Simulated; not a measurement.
# C: stress in a strained cell

Aim: deform C (equal xx and yy strain of +2 %) and compute stress, forces and field gradients with LAPW, PAW and all-electron datasets made for the crystal.

Program: an electronic-structure code. Level of theory: DFT PBE, scalar-relativistic. These are calculated values, not measurements.

## (1) The starting structure

Symmetry: R-3m, No. 166, trigonal system. Conventional cell: a = 2.460 Å, b = 2.460 Å, c = 33.450 Å, α = 90.00°, β = 90.00°, γ = 120.00°. C (site symmetry 3m) is surrounded by 3 C at 1.42 Å.

Structure file:

```xyz
4
Lattice="1.2300 0.7101 11.1500 -1.2300 0.7101 11.1500 0.0000 -1.4203 11.1500" Properties=species:S:1:pos:R:3 pbc="T T T"
C     0.0000    0.0000    1.6725
C     0.0000    0.0000   31.7775
C     0.0000    0.0000    9.4663
C     0.0000    0.0000   23.9837
```

Atoms are numbered in the order of the input: C1, C2, C3, C4.

## (2) The deformed structure

Space group R-3m before, R-3m after.

## (3) Full-potential LAPW

File input.yaml:

```yaml
crystal:
  lattice:
    - [1.2545994494, 0.7243433298, 11.15]
    - [-1.2545994494, 0.7243433298, 11.15]
    - [0.0, -1.4486866597, 11.15]
  atoms:
    - { symbol: C, position: [0.05, 0.05, 0.05] }
    - { symbol: C, position: [0.95, 0.95, 0.95] }
    - { symbol: C, position: [0.283, 0.283, 0.283] }
    - { symbol: C, position: [0.717, 0.717, 0.717] }
kpoints:
  mp_grid: { grid: [15, 15, 15] }
  band_path:
    path:
      - [0.0, 0.0, 0.0]
      - [0.5, 0.5, 0.5]
      - [0.8305198267, 0.1694801733, 0.5]
      - [0.5, -0.1694801733, 0.1694801733]
      - [0.5, 0.0, 0.0]
      - [0.0, 0.0, 0.0]
      - [0.3347400866, -0.3347400866, 0.0]
      - [0.6652599134, 0.0, 0.3347400866]
      - [0.5, 0.0, 0.5]
    npoints: 5
scf:
  occupations: { method: fermi_dirac, width: 0.08 }
hamiltonian:
  xc: pbe
  pseudopotentials: { kind: all_electron, lapw: { basis_error: 0.001 } }
output:
  forces: true
  stress: true
  eigenvalues: true
```

Launch:

```console
> dft run input.yaml --threads 1 --pin off --max-ram 4096MiB --backend cpu --events-out ev --progress --plain --runs-dir out
```

Log:

```text
LAPW: plane waves up to 11.533 Å⁻¹, error target 1.0e-3 eV per atom; small_component_spin mean_spin; C in spheres of 0.724 Å, 6 of its electrons in bands, Dirac shells []
Engine: dft
Pseudopotentials: kind: all_electron
Pseudopotential: C, LAPW, valence charge 6, Koelling and Harmon's equation, gaussian nucleus
Functional definition: PBE
  parameter kappa = 0.804
  parameter beta = 0.06672455060314922
  exchange = pbe_x(kappa = kappa, mu = beta*pi^2/3)
  correlation = pbe_c(beta = beta)
Crystal: 4 atoms, lattice volume = 60.796 Å³
Basis set: ecut = 506.8059130013249 eV, 1583 PW (Γ), FFT grids on a1−a3, a2−a3, a3, exchange–correlation at level 2
Bands: 16, of which v1, the nominal top of the filled ones, is band 12 counted from 1 (11 counted from 0)
Symmetry: 12 space group operations
Space group: R-3m (ITA 166), of the structure as read, at distance tolerance 3.9e-5 Å
k-points: 344 of 3375
Non-local potential: C, projectors of the file, none
Initial density: superposition of atomic densities (chi_scale 0.1, normalization cell)
Initial wavefunctions: plane waves of lowest kinetic energy (no species holds an atomic orbital)
Functional: x = pbe(κ = 0.804, μ = 0.2195149727645171), c = pbe(β = 0.06672455060314922)
iter 1 solved again at ethr=1.80e-2 eV; its pass at ethr=1.00e-1 eV (dr2=4.32e0 eV) is discarded
SCF iter   1: F=—  HF=-4149.368999 eV  |F-HF|=—  |Δ(HF+E_count)|=         —  Δρ=8.94e-2  dr2=4.35e0  ethr=1.80e-2  ⟨swp⟩=2.4  Hψ=37280  notcnv=0
preconditioner: auto → LDOS  [metal: Δε(μ)=0.286 eV  Ē_g=15.740 eV  σ=0.080 eV  W_gap=0.47  n_scr=8 (ndim 8)  ℏωp=19.0 eV  f_vac=0.392  D(μ)=0.12/eV (n_scr^D=2)  β→1.0]
SCF iter   2: F=—  HF=-4147.653627 eV  |F-HF|=—  |Δ(HF+E_count)|=    1.72e0  Δρ=2.80e-2  dr2=5.73e-1  ethr=1.80e-2  ⟨swp⟩=3.6  Hψ=18159  notcnv=0  defer=6
iter 3 solved again at ethr=1.97e-4 eV; its pass at ethr=2.39e-3 eV (dr2=4.74e-2 eV) is discarded
SCF iter   3: F=—  HF=-4147.378775 eV  |F-HF|=—  |Δ(HF+E_count)|=   2.75e-1  Δρ=8.49e-3  dr2=4.76e-2  ethr=1.97e-4  ⟨swp⟩=2.0  Hψ=29179  notcnv=0  defer=2
SCF iter   4: F=—  HF=-4147.364529 eV  |F-HF|=—  |Δ(HF+E_count)|=         —  Δρ=2.04e-3  dr2=1.46e-3  ethr=1.97e-4  ⟨swp⟩=3.0  Hψ=15194  notcnv=0
the basis was enlarged: its passes take 160.8 KiB over the memory plan, 1 of 1 planned eigensolver slots
SCF iter   5: F=—  HF=-4147.364353 eV  |F-HF|=—  |Δ(HF+E_count)|=   1.76e-4  Δρ=3.32e-4  dr2=1.13e-4  ethr=6.09e-6  ⟨swp⟩=3.0  Hψ=13396  notcnv=0
SCF iter   6: F=—  HF=-4147.364336 eV  |F-HF|=—  |Δ(HF+E_count)|=   1.74e-5  Δρ=9.61e-5  dr2=2.51e-6  ethr=4.71e-7  ⟨swp⟩=3.0  Hψ=14135  notcnv=0
SCF iter   7: F=-4147.364337 eV  HF=-4147.364337 eV  |F-HF|=1.00e-7  |Δ(HF+E_count)|=   1.01e-6  Δρ=1.70e-5  dr2=5.94e-8  ethr=1.05e-8  ⟨swp⟩=3.0  Hψ=14157  notcnv=0
SCF 1 converged in 7 iterations: F = -4147.364337 eV  dr2 = 5.94e-8
NSCF: frozen V_eff on 41 k-points
SCF converged after 7 iterations
Free energy (F): -4147.364337 eV
Harris-Foulkes:  -4147.364337 eV  (|F-HF|=1.00e-7)
Internal energy: -4147.362173 eV  (E = F + TS)
E sigma→0 (E₀):  -4147.363255 eV
Entropy (-TS):   -0.002164 eV (-0.541 meV/atom)
Fermi energy:    2.328708 eV
--- Per-component energies (eV) ---
  E_band       = -2216.385942
  E_kinetic    = 4124.177531
  E_xc         = -586.311855
  E_electrostatic = -7685.227850  (all electrons and nuclei)
  E_smearing   = -0.002164  (= −TS)
  E_closure    = 0.000000  (closes the sum)
  E_atoms      = -4110.531295  (free atoms, spherical and without spin; not in F)
  Σ components = -4147.364337   (vs F -4147.364337, Δ=0.00e0)
  Basis errors (estimates in eV, not in F): energy 6.6e-4 per atom: plane waves 6.3e-4 (4.2e-4 summed), levels above the bands 2.8e-41, relativity 1.2e-8, radial functions 3.8e-5, core shells 0.0e0; eigenvalues (radial functions only) 1.8e-6; not estimated: angular momenta, meshes, grids; target (lapw.basis_error) 1.0e-3; muffin-tin radii C 0.724 Å
--- Forces (eV/Å), atoms counted from 1 ---
  atom   1  C      0.00000000    -0.00000000     0.23255894
  atom   2  C     -0.00000000     0.00000000    -0.23255894
  atom   3  C      0.00000000    -0.00000000     0.11762527
  atom   4  C     -0.00000000     0.00000000    -0.11762527
  max |Σ_I F_I| component: 2.78e-17 eV/Å
--- Stress (GPa, compression-positive) ---
      -12.002095      -0.000000      -0.000000
       -0.000000     -12.002095      -0.000000
       -0.000000      -0.000000       1.002220
  P = ⅓ Tr σ = -7.6673 GPa (-76.673 kbar)
--- Band table (eV; the first three rows and the last of 344) ---
  k-point 0: bands = ["-263.8480", "-263.8480", "-263.8182", "-263.8182", "-16.8404", "-16.6865", "-5.4135", "-4.4235", "-0.7267", "-0.7267", "-0.7164", "-0.7164", "5.5886", "7.4670", "8.7627", "10.3098"]
  k-point 1: bands = ["-263.8479", "-263.8479", "-263.8184", "-263.8184", "-16.7382", "-16.5853", "-5.2915", "-4.3057", "-1.1460", "-1.1302", "-0.9383", "-0.9243", "5.7268", "7.5937", "8.8911", "10.3486"]
  k-point 2: bands = ["-263.8475", "-263.8475", "-263.8188", "-263.8188", "-16.4323", "-16.2822", "-4.9273", "-3.9546", "-2.2552", "-2.2275", "-1.4741", "-1.4545", "6.1414", "7.9730", "9.2717", "10.3143"]
  k-point 343: bands = ["-263.8479", "-263.8479", "-263.8184", "-263.8184", "-16.7382", "-16.5853", "-5.2909", "-4.3067", "-1.1460", "-1.1302", "-0.9383", "-0.9243", "6.0474", "6.7113", "10.2825", "10.3444"]
```

Run time: 2.1 min. Hardware: 1 thread of Intel Xeon Platinum 8488C (Sapphire Rapids), shared host; peak memory 1.5 GiB.

In short: pressure -7.67 GPa; no gap; largest force 0.233 eV/Å.

## (4) Frozen-core PAW

File input.yaml:

```yaml
crystal:
  lattice:
    - [1.2545994494, 0.7243433298, 11.15]
    - [-1.2545994494, 0.7243433298, 11.15]
    - [0.0, -1.4486866597, 11.15]
  atoms:
    - { symbol: C, position: [0.05, 0.05, 0.05] }
    - { symbol: C, position: [0.95, 0.95, 0.95] }
    - { symbol: C, position: [0.283, 0.283, 0.283] }
    - { symbol: C, position: [0.717, 0.717, 0.717] }
kpoints:
  mp_grid: { grid: [15, 15, 15] }
scf:
  occupations: { method: fermi_dirac, width: 0.08 }
hamiltonian:
  xc: pbe
  pseudopotentials: { kind: paw }
output:
  forces: true
  stress: true
  eigenvalues: true
  efg: { contact_densities: true }
```

Launch:

```console
> dft run input.yaml --threads 1 --pin off --max-ram 4096MiB --backend cpu --events-out ev --progress --plain --runs-dir out
```

Log:

```text
basis.fft_grid_basis auto: the FFT boxes are laid along the combinations [[1, 0, -1], [0, 1, -1], [0, 0, 1]] of the cell's own vectors, 2.509, 2.509 and 11.244 Å long. The dense box has 18×18×80 points. Along the cell's own vectors, as sized, it would have 80×80×80, 19.75 times as many. Of the 12 symmetry operations that the crystal satisfies within crystal.symmetry.tolerance (time reversal apart; of a slab, those that keep its plane) the dense box along the cell's own vectors carries 12, and the one as laid loses 8 of those. basis.fft_grid_basis: typed keeps the cell's own vectors: state it where this run's energies or levels are differenced outside the engine with another run's, or held beside a run that keeps those vectors.
Engine: dft
Pseudopotentials: kind: paw
Pseudopotential: C, paw, valence charge 4, recommended cutoff 420 eV (normal)
Functional definition: PBE
  parameter kappa = 0.804
  parameter beta = 0.06672455060314922
  exchange = pbe_x(kappa = kappa, mu = beta*pi^2/3)
  correlation = pbe_c(beta = beta)
Crystal: 4 atoms, lattice volume = 60.796 Å³
Basis set: ecut = 420 eV, 1189 PW (Γ), FFT grids on a1−a3, a2−a3, a3, exchange–correlation on 36×36×160 points (8 copies of the dense FFT grid, shifted against one another)
Bands: 12, of which v1, the nominal top of the filled ones, is band 8 counted from 1 (7 counted from 0)
Symmetry: 12 space group operations
Space group: R-3m (ITA 166), of the structure as read, at distance tolerance 3.9e-5 Å
k-points: 344 of 3375
Non-local potential: C, projectors of the file, l = 0: 2, l = 1: 2, l = 2: 1
PAW form: soft (Blöchl's): semilocal exchange-correlation on the pseudo side does not see the compensation charge
PAW one-centre angular grid: C, 110 points (default); XC on 64 Gauss nodes
Initial density: superposition of atomic densities (neutral atoms: chi_scale 0, normalization atom), corrected by the library's trained network
Initial wavefunctions: pseudopotential atomic-orbital guess
Functional: x = pbe(κ = 0.804, μ = 0.2195149727645171), c = pbe(β = 0.06672455060314922)
SCF iter   1: F=—  HF=-1003.661380 eV  |F-HF|=—  |Δ(HF+E_count)|=         —  Δρ=3.01e-3  dr2=6.06e-3  ethr=1.77e-3  ⟨swp⟩=5.8  Hψ=25944  notcnv=0
preconditioner: auto → LDOS  [metal: Δε(μ)=0.365 eV  Ē_g=14.893 eV  σ=0.080 eV  W_gap=0.49  n_scr=6 (ndim 8)  ℏωp=19.0 eV  f_vac=0.397  D(μ)=0.12/eV (n_scr^D=2)  β→1.0]
SCF iter   2: F=—  HF=-1003.661914 eV  |F-HF|=—  |Δ(HF+E_count)|=   5.35e-4  Δρ=1.48e-3  dr2=4.77e-3  ethr=3.78e-5  ⟨swp⟩=2.0  Hψ=10648  notcnv=0
SCF iter   3: F=—  HF=-1003.660547 eV  |F-HF|=—  |Δ(HF+E_count)|=   1.37e-3  Δρ=5.10e-4  dr2=6.00e-4  ethr=2.98e-5  ⟨swp⟩=2.6  Hψ=7504  notcnv=0
SCF iter   4: F=—  HF=-1003.660407 eV  |F-HF|=—  |Δ(HF+E_count)|=   1.39e-4  Δρ=1.30e-4  dr2=1.01e-5  ethr=3.75e-6  ⟨swp⟩=2.2  Hψ=6068  notcnv=0
SCF iter   5: F=—  HF=-1003.660453 eV  |F-HF|=—  |Δ(HF+E_count)|=   4.52e-5  Δρ=3.21e-5  dr2=5.60e-7  ethr=6.32e-8  ⟨swp⟩=2.4  Hψ=7237  notcnv=0
SCF iter   6: F=-1003.660453 eV  HF=-1003.660453 eV  |F-HF|=9.12e-9  |Δ(HF+E_count)|=   7.45e-8  Δρ=5.98e-6  dr2=2.40e-8  ethr=6.25e-10  ⟨swp⟩=8.1  Hψ=23053  notcnv=0
SCF 1 converged in 6 iterations: F = -1003.660453 eV  dr2 = 2.40e-8
SCF converged after 6 iterations
Free energy (F): -1003.660453 eV
Harris-Foulkes:  -1003.660453 eV  (|F-HF|=9.12e-9)
Internal energy: -1003.658289 eV  (E = F + TS)
E sigma→0 (E₀):  -1003.659371 eV
Entropy (-TS):   -0.002164 eV (-0.541 meV/atom)
Fermi energy:    2.209990 eV
--- Per-component energies (eV) ---
  E_band       = -107.631614
  E_kinetic    = 357.424255
  E_local      = -2249.936552  (includes V_loc(G=0)·N_el)
  E_nonlocal   = 107.719887
  E_hartree    = 969.577347
  E_xc         = -190.313795
  E_vxc        = -235.517876  (∫ρ·V_xc dr)
  E_paw        = -396.775954  (= ΣΔE_a)
  E_vpaw       = -26.481603  (= ΣTr[D̂ρ^β])
  E_aug_tail   = 0.000027  (compensation charges beyond the density's cutoff)
  E_ewald      = 398.646498
  E_smearing   = -0.002164  (= −TS)
  E_closure    = -0.000000  (closes the sum)
  Σ components = -1003.660453   (vs F -1003.660453, Δ=0.00e0)
--- Forces (eV/Å), atoms counted from 1 ---
  atom   1  C      0.00000000    -0.00000000     0.23220282
  atom   2  C     -0.00000000     0.00000000    -0.23220282
  atom   3  C      0.00000000    -0.00000000     0.11736582
  atom   4  C     -0.00000000     0.00000000    -0.11736582
  max |Σ_I F_I| component: 0.00e0 eV/Å
--- Stress (GPa, compression-positive) ---
      -11.944769      -0.000000      -0.000000
       -0.000000     -11.944769      -0.000000
       -0.000000      -0.000000       1.003596
  P = ⅓ Tr σ = -7.6286 GPa (-76.286 kbar)
--- PAW observables at the nuclei: V_zz in 10²¹ V/m², potentials from the cell's mean, atoms counted from 1 ---
  atom   1  C  V_zz =    +2.105178   η = 0.0000   by run symmetry: allowed
            electrostatic potential = -407.603069 V   contact ρ = 866.961691 e/Å³
  atom   2  C  V_zz =    +2.105178   η = 0.0000   by run symmetry: allowed
            electrostatic potential = -407.603069 V   contact ρ = 866.961691 e/Å³
  atom   3  C  V_zz =    +2.008770   η = 0.0000   by run symmetry: allowed
            electrostatic potential = -407.622843 V   contact ρ = 866.931928 e/Å³
  atom   4  C  V_zz =    +2.008770   η = 0.0000   by run symmetry: allowed
            electrostatic potential = -407.622843 V   contact ρ = 866.931928 e/Å³
--- Band table (eV; the first three rows and the last of 344) ---
  k-point 0: bands = ["-16.9600", "-16.8059", "-5.5351", "-4.5454", "-0.8388", "-0.8388", "-0.8289", "-0.8289", "5.4717", "7.3478", "8.6465", "10.2033"]
  k-point 1: bands = ["-16.8578", "-16.7047", "-5.4130", "-4.4274", "-1.2589", "-1.2431", "-1.0511", "-1.0369", "5.6099", "7.4745", "8.7749", "10.2421"]
  k-point 2: bands = ["-16.5519", "-16.4017", "-5.0484", "-4.0758", "-2.3700", "-2.3422", "-1.5880", "-1.5687", "6.0245", "7.8540", "9.1557", "10.2049"]
  k-point 343: bands = ["-16.8578", "-16.7047", "-5.4124", "-4.4283", "-1.2587", "-1.2432", "-1.0510", "-1.0370", "5.9304", "6.5935", "10.1674", "10.2376"]
```

It took 8.8 s on 1 thread of Intel Xeon Platinum 8488C (Sapphire Rapids), shared host; peak memory 0.54 GiB.

Read from it: pressure -7.63 GPa; no gap; largest force 0.232 eV/Å; Vzz C1 2.11 (η = 0.00), C3 2.01 (η = 0.00) (10²¹ V/m²).

(Continued in part 2 of 2.)
